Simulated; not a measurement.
# Zn2GeN3: one candidate of a structure search, part 2 of 3

The task: take a trial cell of Zn2GeN3 to zero force and stress.

DFT PBE, scalar-relativistic, plane waves, PAW. Earlier steps stand in the parts before.

### 3 Rough relaxation on the coarse mesh

The input, input.yaml:

```yaml
crystal:
  lattice:
    - [2.48666528, 1.43567687, 3.50437974]
    - [-2.48666528, 1.43567687, 3.50437974]
    - [0.0, -2.87135374, 3.50437974]
  atoms:
    - { symbol: Zn, position: [0.87122333, 0.87122333, 0.87122333] }
    - { symbol: Zn, position: [0.12877667, 0.12877667, 0.12877667] }
    - { symbol: Ge, position: [0.5, 0.5, 0.5] }
    - { symbol: "N", position: [0.5, 0.0, 0.5] }
    - { symbol: "N", position: [0.5, 0.5, 0.0] }
    - { symbol: "N", position: [0.0, 0.5, 0.5] }
basis:
  ecutwfc: 420
kpoints:
  mp_grid: { grid: [6, 6, 6] }
hamiltonian:
  xc: pbe
scf:
  occupations: { method: gaussian, width: 0.1 }
  lower_state_search: "off"
output:
  forces: true
  stress: true
  eigenvalues: true
relax:
  adjacent_minimum: "off"
  f_tol: 0.04
  max_steps: 70
  cell: { stress_tol: 0.4 }
```

Launch:

```
$ dft run input.yaml --threads 1 --pin off --max-ram 2560MiB --backend cpu --events-out ev --progress --plain --runs-dir out
```

Standard output:

```text
Warning: RAYON_NUM_THREADS=1 ignored (pool sized by the plan → 1); use --threads N
Engine: dft, x86_64-unknown-linux-gnu
Pseudopotentials: kind: paw
Pseudopotential: Zn, paw, valence charge 12, recommended cutoff 420 eV (normal), Zn.paw
Pseudopotential: Ge, paw, valence charge 14, recommended cutoff 420 eV (normal), Ge.paw
Pseudopotential: N, paw, valence charge 5, recommended cutoff 420 eV (normal), N.paw
Functional definition: PBE
  parameter kappa = 0.804
  parameter beta = 0.06672455060314922
  exchange = pbe_x(kappa = kappa, mu = beta*pi^2/3)
  correlation = pbe_c(beta = beta)
Crystal: 6 atoms, lattice volume = 75.065 Å³
Basis set: ecut = 420 eV, 1475 PW (Γ), exchange–correlation on 64×64×64 points (8 copies of the dense FFT grid, shifted against one another)
Bands: 33, of which v1, the nominal top of the filled ones, is band 27 counted from 1 (26 counted from 0)
Symmetry: 12 space group operations
Space group: R-3m (ITA 166), of the structure as read, at distance tolerance 4.2e-5 Å
k-points: 32 of 216
Non-local potential: Zn, projectors of the file, l = 0: 2, l = 1: 2, l = 2: 3, l = 3: 1
Non-local potential: Ge, projectors of the file, l = 0: 2, l = 1: 2, l = 2: 3, l = 3: 1
Non-local potential: N, projectors of the file, l = 0: 2, l = 1: 2, l = 2: 1
PAW form: soft (Blöchl's): semilocal exchange-correlation on the pseudo side does not see the compensation charge
PAW one-centre angular grid: Zn, 590 points (default); XC on 64 Gauss nodes
PAW one-centre angular grid: Ge, 590 points (default); XC on 64 Gauss nodes
PAW one-centre angular grid: N, 110 points (default); XC on 64 Gauss nodes
Initial density: superposition of atomic densities (neutral atoms: chi_scale 0, normalization atom), corrected by the library's trained network
Initial wavefunctions: pseudopotential atomic-orbital guess
Functional: x = pbe(κ = 0.804, μ = 0.2195149727645171), c = pbe(β = 0.06672455060314922)
SCF iter   1: F=—  HF=-12074.908456 eV  |F-HF|=—  |Δ(HF+E_count)|=         —  Δρ=4.38e-3  dr2=2.48e-2  ethr=1.77e-3  ⟨swp⟩=5.2  Hψ=4449  notcnv=0
preconditioner: auto → Kerker (q_TF=auto, 2.575 Å⁻¹)  [metal: Δε(μ)=0.051 eV  Ē_g=12.530 eV  σ=0.100 eV  W_gap=0.27  n_scr=20 (ndim 8)  ℏωp=31.2 eV  f_vac=0.000  D(μ)=2.63/eV (n_scr^D=14)]
SCF iter   2: F=—  HF=-12074.904778 eV  |F-HF|=—  |Δ(HF+E_count)|=   3.68e-3  Δρ=2.64e-3  dr2=8.85e-3  ethr=4.68e-5  ⟨swp⟩=1.0  Hψ=1312  notcnv=0
SCF iter   3: F=—  HF=-12074.903313 eV  |F-HF|=—  |Δ(HF+E_count)|=   1.46e-3  Δρ=1.30e-3  dr2=1.80e-3  ethr=1.67e-5  ⟨swp⟩=2.2  Hψ=1676  notcnv=0
SCF iter   4: F=—  HF=-12074.902561 eV  |F-HF|=—  |Δ(HF+E_count)|=   7.52e-4  Δρ=4.80e-4  dr2=1.95e-4  ethr=3.39e-6  ⟨swp⟩=2.0  Hψ=1581  notcnv=0
SCF iter   5: F=—  HF=-12074.902510 eV  |F-HF|=—  |Δ(HF+E_count)|=   5.14e-5  Δρ=1.32e-4  dr2=1.08e-5  ethr=3.68e-7  ⟨swp⟩=2.0  Hψ=1853  notcnv=0
SCF iter   6: F=—  HF=-12074.902467 eV  |F-HF|=—  |Δ(HF+E_count)|=   4.33e-5  Δρ=8.06e-5  dr2=2.43e-6  ethr=2.04e-8  ⟨swp⟩=2.0  Hψ=1811  notcnv=0
SCF iter   7: F=—  HF=-12074.902467 eV  |F-HF|=—  |Δ(HF+E_count)|=   5.44e-7  Δρ=1.80e-5  dr2=2.33e-7  ethr=4.59e-9  ⟨swp⟩=2.0  Hψ=1856  notcnv=0
SCF iter   8: F=-12074.902467 eV  HF=-12074.902467 eV  |F-HF|=2.13e-9  |Δ(HF+E_count)|=   1.14e-8  Δρ=4.27e-6  dr2=1.16e-8  ethr=1.89e-10  ⟨swp⟩=7.5  Hψ=4258  notcnv=0
SCF 1 converged in 8 iterations: F = -12074.902467 eV  dr2 = 1.16e-8
relax step   1: F+E_penalty+E_count = -12074.90246715 eV  Δ(F+E_penalty+E_count) = +0.000e0 eV  max|allowed force component| = 1.271e-1 eV/Å  Δτ_max = 0.0000 Å  P = -9.166 GPa  Ω = 75.065 Å³  (8 SCF iters, dr2 threshold 1.00e-7 eV, accepted)
Crystal: 6 atoms, lattice volume = 72.179 Å³
Basis set: ecut = 420 eV, 1427 PW (Γ), exchange–correlation on 64×64×64 points (8 copies of the dense FFT grid, shifted against one another)
Initial density: handed on by an earlier stage of this run
Initial wavefunctions: those handed on with the density
iter 1 solved again at ethr=2.81e-4 eV; its pass at ethr=3.10e-3 eV (dr2=1.49e-1 eV) is discarded
SCF iter   1: F=—  HF=-12075.587589 eV  |F-HF|=—  |Δ(HF+E_count)|=         —  Δρ=1.25e-2  dr2=1.49e-1  ethr=2.81e-4  ⟨swp⟩=1.3  Hψ=6080  notcnv=0
preconditioner: auto → Kerker (q_TF=auto, 2.591 Å⁻¹)  [metal: Δε(μ)=0.007 eV  Ē_g=12.805 eV  σ=0.100 eV  W_gap=0.04  n_scr=20 (ndim 8)  ℏωp=31.8 eV  f_vac=0.000  D(μ)=1.73/eV (n_scr^D=14)]
SCF iter   2: F=—  HF=-12075.562107 eV  |F-HF|=—  |Δ(HF+E_count)|=   2.55e-2  Δρ=6.59e-3  dr2=4.65e-2  ethr=2.81e-4  ⟨swp⟩=1.3  Hψ=1074  notcnv=0
SCF iter   3: F=—  HF=-12075.551945 eV  |F-HF|=—  |Δ(HF+E_count)|=   1.02e-2  Δρ=1.35e-3  dr2=1.36e-3  ethr=8.78e-5  ⟨swp⟩=2.0  Hψ=1652  notcnv=0
SCF iter   4: F=—  HF=-12075.551683 eV  |F-HF|=—  |Δ(HF+E_count)|=   2.62e-4  Δρ=5.56e-4  dr2=2.14e-4  ethr=2.57e-6  ⟨swp⟩=2.0  Hψ=1899  notcnv=0
SCF iter   5: F=—  HF=-12075.551464 eV  |F-HF|=—  |Δ(HF+E_count)|=   2.19e-4  Δρ=2.77e-4  dr2=5.67e-5  ethr=4.03e-7  ⟨swp⟩=2.0  Hψ=1829  notcnv=0
SCF iter   6: F=—  HF=-12075.551457 eV  |F-HF|=—  |Δ(HF+E_count)|=   6.48e-6  Δρ=1.53e-4  dr2=1.05e-5  ethr=1.07e-7  ⟨swp⟩=2.0  Hψ=1645  notcnv=0
SCF iter   7: F=—  HF=-12075.551454 eV  |F-HF|=—  |Δ(HF+E_count)|=   3.17e-6  Δρ=7.78e-5  dr2=4.55e-6  ethr=1.99e-8  ⟨swp⟩=2.2  Hψ=1988  notcnv=0
SCF iter   8: F=-12075.551453 eV  HF=-12075.551453 eV  |F-HF|=5.37e-9  |Δ(HF+E_count)|=   7.80e-7  Δρ=1.06e-5  dr2=5.21e-8  ethr=1.13e-9  ⟨swp⟩=4.6  Hψ=5261  notcnv=0
SCF 2 converged in 8 iterations: F = -12075.551453 eV  dr2 = 5.21e-8
relax step   2: F+E_penalty+E_count = -12075.55145328 eV  Δ(F+E_penalty+E_count) = -6.490e-1 eV  max|allowed force component| = 3.600e-1 eV/Å  Δτ_max = 0.0088 Å  P = -6.800 GPa  Ω = 72.179 Å³  energy of the carried Pulay correction = +7.177e-3 eV  (8 SCF iters, dr2 threshold 6.00e-7 eV, accepted)
Crystal: 6 atoms, lattice volume = 70.923 Å³
Basis set: ecut = 420 eV, 1391 PW (Γ), exchange–correlation on 64×64×64 points (8 copies of the dense FFT grid, shifted against one another)
iter 1 solved again at ethr=6.96e-4 eV; its pass at ethr=3.10e-3 eV (dr2=3.69e-1 eV) is discarded
SCF iter   1: F=—  HF=-12076.456491 eV  |F-HF|=—  |Δ(HF+E_count)|=         —  Δρ=1.98e-2  dr2=3.67e-1  ethr=6.96e-4  ⟨swp⟩=1.7  Hψ=6334  notcnv=0
preconditioner: auto → Kerker (q_TF=auto, 2.599 Å⁻¹)  [metal: Δε(μ)=0.033 eV  Ē_g=13.113 eV  σ=0.100 eV  W_gap=0.18  n_scr=20 (ndim 8)  ℏωp=32.1 eV  f_vac=0.000  D(μ)=3.85/eV (n_scr^D=32)]
SCF iter   2: F=—  HF=-12076.394811 eV  |F-HF|=—  |Δ(HF+E_count)|=   6.17e-2  Δρ=9.68e-3  dr2=9.84e-2  ethr=6.92e-4  ⟨swp⟩=2.8  Hψ=1763  notcnv=0
SCF iter   3: F=—  HF=-12076.375547 eV  |F-HF|=—  |Δ(HF+E_count)|=   1.93e-2  Δρ=1.89e-3  dr2=2.04e-3  ethr=1.86e-4  ⟨swp⟩=2.0  Hψ=1677  notcnv=0  defer=2
SCF iter   4: F=—  HF=-12076.375640 eV  |F-HF|=—  |Δ(HF+E_count)|=   9.34e-5  Δρ=1.42e-3  dr2=8.13e-4  ethr=3.86e-6  ⟨swp⟩=3.3  Hψ=2480  notcnv=0  defer=3
SCF iter   5: F=—  HF=-12076.375185 eV  |F-HF|=—  |Δ(HF+E_count)|=   4.55e-4  Δρ=3.52e-4  dr2=9.97e-5  ethr=1.53e-6  ⟨swp⟩=3.1  Hψ=1966  notcnv=0  defer=3
SCF iter   6: F=—  HF=-12076.375128 eV  |F-HF|=—  |Δ(HF+E_count)|=   5.77e-5  Δρ=1.40e-4  dr2=1.39e-5  ethr=1.88e-7  ⟨swp⟩=2.6  Hψ=2060  notcnv=0  defer=3
SCF iter   7: F=—  HF=-12076.375130 eV  |F-HF|=—  |Δ(HF+E_count)|=   2.00e-6  Δρ=5.12e-5  dr2=2.08e-6  ethr=2.61e-8  ⟨swp⟩=2.0  Hψ=1825  notcnv=0  defer=3
SCF iter   8: F=-12076.375129 eV  HF=-12076.375129 eV  |F-HF|=3.81e-8  |Δ(HF+E_count)|=   4.82e-7  Δρ=9.25e-6  dr2=5.21e-8  ethr=1.13e-9  ⟨swp⟩=9.9  Hψ=6551  notcnv=0
SCF 3 converged in 8 iterations: F = -12076.375129 eV  dr2 = 5.21e-8
relax step   3: F+E_penalty+E_count = -12076.37512918 eV  Δ(F+E_penalty+E_count) = -8.237e-1 eV  max|allowed force component| = 7.800e-1 eV/Å  Δτ_max = 0.0247 Å  P = -7.029 GPa  Ω = 70.923 Å³  energy of the carried Pulay correction = +1.039e-2 eV  (8 SCF iters, dr2 threshold 6.00e-7 eV, accepted)
[... from here on, the SCF cycles and remarks between the steps are left out ...]
relax step   4: F+E_penalty+E_count = -12077.39320120 eV  Δ(F+E_penalty+E_count) = -1.018e0 eV  max|allowed force component| = 1.162e0 eV/Å  Δτ_max = 0.0316 Å  P = -5.507 GPa  Ω = 68.409 Å³  energy of the carried Pulay correction = +1.699e-2 eV  (10 SCF iters, dr2 threshold 6.00e-7 eV, accepted)
relax step   5: F+E_penalty+E_count = -12078.28495535 eV  Δ(F+E_penalty+E_count) = -8.918e-1 eV  max|allowed force component| = 1.360e0 eV/Å  Δτ_max = 0.0403 Å  P = -1.676 GPa  Ω = 65.818 Å³  energy of the carried Pulay correction = +2.404e-2 eV  (7 SCF iters, dr2 threshold 6.00e-7 eV, accepted)
relax step   6: F+E_penalty+E_count = -12078.91997200 eV  Δ(F+E_penalty+E_count) = -6.350e-1 eV  max|allowed force component| = 8.386e-1 eV/Å  Δτ_max = 0.0904 Å  P = +3.554 GPa  Ω = 64.127 Å³  energy of the carried Pulay correction = +2.878e-2 eV  (8 SCF iters, dr2 threshold 6.00e-7 eV, accepted)
relax step   7: F+E_penalty+E_count = -12079.03797065 eV  Δ(F+E_penalty+E_count) = -1.180e-1 eV  max|allowed force component| = 3.235e-1 eV/Å  Δτ_max = 0.1418 Å  P = +0.812 GPa  Ω = 66.644 Å³  energy of the carried Pulay correction = +2.176e-2 eV  (8 SCF iters, dr2 threshold 6.00e-7 eV, accepted)
relax step   8: F+E_penalty+E_count = -12079.04336271 eV  Δ(F+E_penalty+E_count) = -5.392e-3 eV  max|allowed force component| = 1.779e-1 eV/Å  Δτ_max = 0.0477 Å  P = -1.684 GPa  Ω = 67.370 Å³  energy of the carried Pulay correction = +1.978e-2 eV  (8 SCF iters, dr2 threshold 6.00e-7 eV, accepted)
relax step   9: F+E_penalty+E_count = -12079.05356115 eV  Δ(F+E_penalty+E_count) = -1.020e-2 eV  max|allowed force component| = 6.441e-3 eV/Å  Δτ_max = 0.0121 Å  P = -0.097 GPa  Ω = 66.719 Å³  energy of the carried Pulay correction = +2.156e-2 eV  (6 SCF iters, dr2 threshold 6.00e-7 eV, accepted)
relax step  10: F+E_penalty+E_count = -12079.09700071 eV  Δ(F+E_penalty+E_count) = -4.344e-2 eV  max|allowed force component| = 4.143e-3 eV/Å  Δτ_max = 0.0000 Å  P = +0.724 GPa  Ω = 66.719 Å³  stress off target by 1.23e0 GPa  SCF on the basis re-selected at this cell (its energy is not comparable with the rows above)  (7 SCF iters)
relax step  11: F+E_penalty+E_count = -12079.09810993 eV  Δ(F+E_penalty+E_count) = -1.109e-3 eV  max|allowed force component| = 2.833e-3 eV/Å  Δτ_max = 0.0032 Å  P = +0.131 GPa  Ω = 67.082 Å³  energy of the carried Pulay correction = -1.126e-3 eV  (6 SCF iters, dr2 threshold 6.00e-7 eV, accepted)
iter 1 solved again at ethr=5.10e-8 eV; its pass at ethr=3.10e-3 eV (dr2=2.71e-5 eV) is discarded
SCF iter   1: F=—  HF=-12079.098711 eV  |F-HF|=—  |Δ(HF+E_count)|=         —  Δρ=3.55e-4  dr2=1.94e-6  ethr=5.10e-8  ⟨swp⟩=2.3  Hψ=6680  notcnv=0
preconditioner: auto → Kerker (q_TF=auto, 2.623 Å⁻¹)  [metal: Δε(μ)=0.008 eV  Ē_g=14.561 eV  σ=0.100 eV  W_gap=0.05  n_scr=20 (ndim 8)  ℏωp=33.0 eV  f_vac=0.000  D(μ)=3.68/eV (n_scr^D=32)]
SCF iter   2: F=—  HF=-12079.099145 eV  |F-HF|=—  |Δ(HF+E_count)|=   4.34e-4  Δρ=1.81e-4  dr2=5.21e-7  ethr=3.65e-9  ⟨swp⟩=2.0  Hψ=1645  notcnv=0
SCF iter   3: F=—  HF=-12079.099269 eV  |F-HF|=—  |Δ(HF+E_count)|=   1.24e-4  Δρ=1.90e-5  dr2=2.71e-8  ethr=9.82e-10  ⟨swp⟩=2.0  Hψ=1526  notcnv=0
iter 4 did not close the SCF: its close was put off for the readings that it lacked (scf_convergence_deferred on its scf_iter line)
SCF iter   4: F=-12079.099270 eV  HF=-12079.099270 eV  |F-HF|=1.38e-9  |Δ(HF+E_count)|=   1.07e-6  Δρ=1.94e-6  dr2=1.71e-9  ethr=5.11e-11  ⟨swp⟩=2.0  Hψ=1637  notcnv=0
iter 5 did not close the SCF: its close was put off for the readings that it lacked (scf_convergence_deferred on its scf_iter line)
SCF iter   5: F=-12079.099270 eV  HF=-12079.099270 eV  |F-HF|=2.29e-10  |Δ(HF+E_count)|=   2.16e-9  Δρ=7.58e-7  dr2=3.12e-10  ethr=3.23e-12  ⟨swp⟩=2.2  Hψ=1579  notcnv=0
SCF iter   6: F=-12079.099270 eV  HF=-12079.099270 eV  |F-HF|=2.18e-11  |Δ(HF+E_count)|=  2.87e-10  Δρ=2.90e-7  dr2=4.21e-11  ethr=1.00e-12  ⟨swp⟩=1.9  Hψ=3233  notcnv=0
SCF 12 converged in 6 iterations: F = -12079.099270 eV  dr2 = 4.21e-11
relax step  12: F+E_penalty+E_count = -12079.09926983 eV  Δ(F+E_penalty+E_count) = -1.160e-3 eV  max|allowed force component| = 3.107e-3 eV/Å  Δτ_max = 0.0000 Å  P = +0.152 GPa  Ω = 67.082 Å³  stress off target by 1.89e-1 GPa  SCF on the basis re-selected at this cell (its energy is not comparable with the rows above)  (6 SCF iters)
basis re-selected at this cell: Δ(F+E_penalty+E_count) = -1.160e-3 eV, ΔP = +0.022 GPa vs the last step (what re-selecting the basis moved, of the pressure what is left beyond the Pulay correction that the steps carried, after the strain that the cell walked since its last selection, with what the two solves' SCF thresholds leave and, on support functions, any second-order correction that the steps lacked; it is no measure of the basis error at this ecutwfc). This SCF's stress stands 1.89e-1 GPa from its target on what of the cell is left free (relax.cell.stress_tol is 4.00e-1 GPa) and its largest allowed force component is 3.11e-3 eV/Å (relax.f_tol is 4.00e-2 eV/Å): within both
SCF converged after 6 iterations
Free energy (F): -12079.099270 eV
Harris-Foulkes:  -12079.099270 eV  (|F-HF|=2.18e-11)
Internal energy: -12079.080875 eV  (E = F + TS)
E sigma→0 (E₀):  -12079.090073 eV
Entropy (-TS):   -0.018394 eV (-3.066 meV/atom)
Fermi energy:    10.166959 eV
--- Per-component energies (eV) ---
  E_band       = 20.512296
  E_kinetic    = 756.155074
  E_local      = -5798.914912  (includes V_loc(G=0)·N_el)
  E_nonlocal   = 1792.403914
  E_hartree    = 2417.912438
  E_xc         = -525.937143
  E_vxc        = -392.494140  (∫ρ·V_xc dr)
  E_paw        = -6062.088265  (= ΣΔE_a)
  E_vpaw       = -1172.462613  (= ΣTr[D̂ρ^β])
  E_aug_tail   = -0.000146  (compensation charges beyond the density's cutoff)
  E_ewald      = -4658.611835
  E_smearing   = -0.018394  (= −TS)
  E_closure    = -0.000000  (closes the sum)
  Σ components = -12079.099270   (vs F -12079.099270, Δ=0.00e0)
--- Forces (eV/Å), atoms counted from 1 ---
  atom   1  Zn     0.00000000     0.00000000    -0.00310653
  atom   2  Zn     0.00000000    -0.00000000     0.00310653
  atom   3  Ge     0.00000000     0.00000000     0.00000000
  atom   4  N     -0.00000000     0.00000000     0.00000000
  atom   5  N      0.00000000    -0.00000000     0.00000000
  atom   6  N     -0.00000000     0.00000000    -0.00000000
  max |Σ_I F_I| component: 4.63e-18 eV/Å
--- Stress (GPa, compression-positive) ---
        0.188686       0.000000       0.000000
        0.000000       0.188686       0.000000
        0.000000      -0.000000       0.079863
  P = ⅓ Tr σ = 0.1524 GPa (1.524 kbar)
--- Band table (eV; the first three rows and the last of 32) ---
  k-point 0: bands = ["-14.5693", "-14.5693", "-14.4808", "-14.4690", "-14.4690", "-6.6970", "-2.5213", "-2.5213", "2.3361", "2.9445", "2.9445", "3.2213", "3.2213", "3.2879", "3.7642", "3.7642", "4.3056", "4.3056", "4.5640", "5.3153", "5.3153", "7.2586", "7.8639", "9.1334", "9.1334", "9.5216", "9.7852", "9.7852", "10.1048", "15.5932", "15.5932", "17.9691", "18.4640"]
  k-point 1: bands = ["-14.5693", "-14.5638", "-14.4813", "-14.4698", "-14.4692", "-6.5369", "-2.9033", "-2.5227", "2.4254", "2.9866", "3.0462", "3.2093", "3.2483", "3.3952", "3.7655", "3.7762", "4.1866", "4.2711", "4.7212", "5.0582", "5.3089", "7.1914", "8.1148", "8.8741", "8.8871", "9.0083", "9.6375", "10.0529", "11.0526", "15.2996", "16.1798", "17.6670", "19.1478"]
  k-point 2: bands = ["-14.5691", "-14.5529", "-14.4823", "-14.4713", "-14.4695", "-6.1038", "-3.7390", "-2.5256", "2.5826", "3.1066", "3.2627", "3.2825", "3.3309", "3.6039", "3.7661", "3.7764", "4.0461", "4.2117", "4.7804", "4.9724", "5.2761", "6.2273", "8.0380", "8.5079", "8.6243", "9.1083", "10.1679", "10.1809", "12.7251", "14.2444", "17.4149", "18.0883", "18.6734"]
  k-point 31: bands = ["-14.5347", "-14.5347", "-14.4877", "-14.4751", "-14.4751", "-4.5514", "-3.6142", "-3.6142", "-0.9336", "3.3406", "3.3406", "3.3454", "3.4226", "3.7461", "3.7461", "3.9339", "3.9339", "4.3092", "4.3092", "4.3547", "5.6674", "5.6674", "8.5641", "9.1459", "9.1459", "10.7666", "10.7666", "10.9379", "15.4663", "15.4663", "16.6699", "17.0227", "18.3105"]
--- Relaxed structure (10 steps of the walk, 10 accepted, 2 SCFs on fresh bases) ---
  F+E_penalty+E_count = -12079.09926983 eV   max|allowed force component| = 3.107e-3 eV/Å   (the final SCF, on the basis selected at the relaxed cell)
  cell:  # Å, volume = 67.0821 Å³
    - [2.7260390903934093, 1.573879402660077, 2.6058632993762467]
    - [-2.7260390903934093, 1.573879402660077, 2.6058632993762467]
    - [-6.230287452873279e-17, -3.147758805320154, 2.6058632993762467]
  atoms:
    - { symbol: Zn, position: [0.8421812000509573, 0.8421812000509573, 0.8421812000509573] }
    - { symbol: Zn, position: [0.15781879994904302, 0.15781879994904302, 0.15781879994904302] }
    - { symbol: Ge, position: [0.5, 0.5, 0.5] }
    - { symbol: N, position: [0.5, 5.551115123125783e-17, 0.5] }
    - { symbol: N, position: [0.5, 0.5, 5.551115123125783e-17] }
    - { symbol: N, position: [5.551115123125783e-17, 0.5, 0.5] }
```

Wall time 43 s (1 thread of Intel Xeon 6975P-C (Granite Rapids), shared host); peak memory 0.45 GiB.

The steps of the relaxation:

```
step  energy from step 1 (eV/cell)  largest force component (eV/Å)  pressure (GPa)  volume (Å³)
   1                        0.0000                          0.1271           -9.17        75.06
   2                       -0.6490                          0.3600           -6.80        72.18
   3                       -1.4727                          0.7800           -7.03        70.92
   4                       -2.4907                          1.1621           -5.51        68.41
   5                       -3.3825                          1.3602           -1.68        65.82
   6                       -4.0175                          0.8386            3.55        64.13
   7                       -4.1355                          0.3235            0.81        66.64
   8                       -4.1409                          0.1779           -1.68        67.37
   9                       -4.1511                          0.0064           -0.10        66.72
  10                       -4.1945                          0.0041            0.72        66.72
  11                       -4.1956                          0.0028            0.13        67.08
  12                       -4.1968                          0.0031            0.15        67.08
```

Step 1 is the start. Steps 10, 12 each repeat the geometry before them on a plane-wave basis chosen anew, so the energy can jump there without any move.

Lengths and angles in the start's conventional setting:

|  | before | after | change |
| --- | --- | --- | --- |
| a (Å) | 4.973 | 5.452 | +9.6 % |
| b (Å) | 4.973 | 5.452 | +9.6 % |
| c (Å) | 10.513 | 7.818 | -25.6 % |
| volume (Å³/atom) | 12.51 | 11.18 | -10.6 % |
| shortest distance (Å) | 2.265 | 2.043 | -9.8 % |
| space group (0.01 Å) | R-3m | R-3m | same |

Forces and stress were held to the start's 12 operations: a distortion of lower symmetry was not tested.

(Part 2 of 3 ends here.)
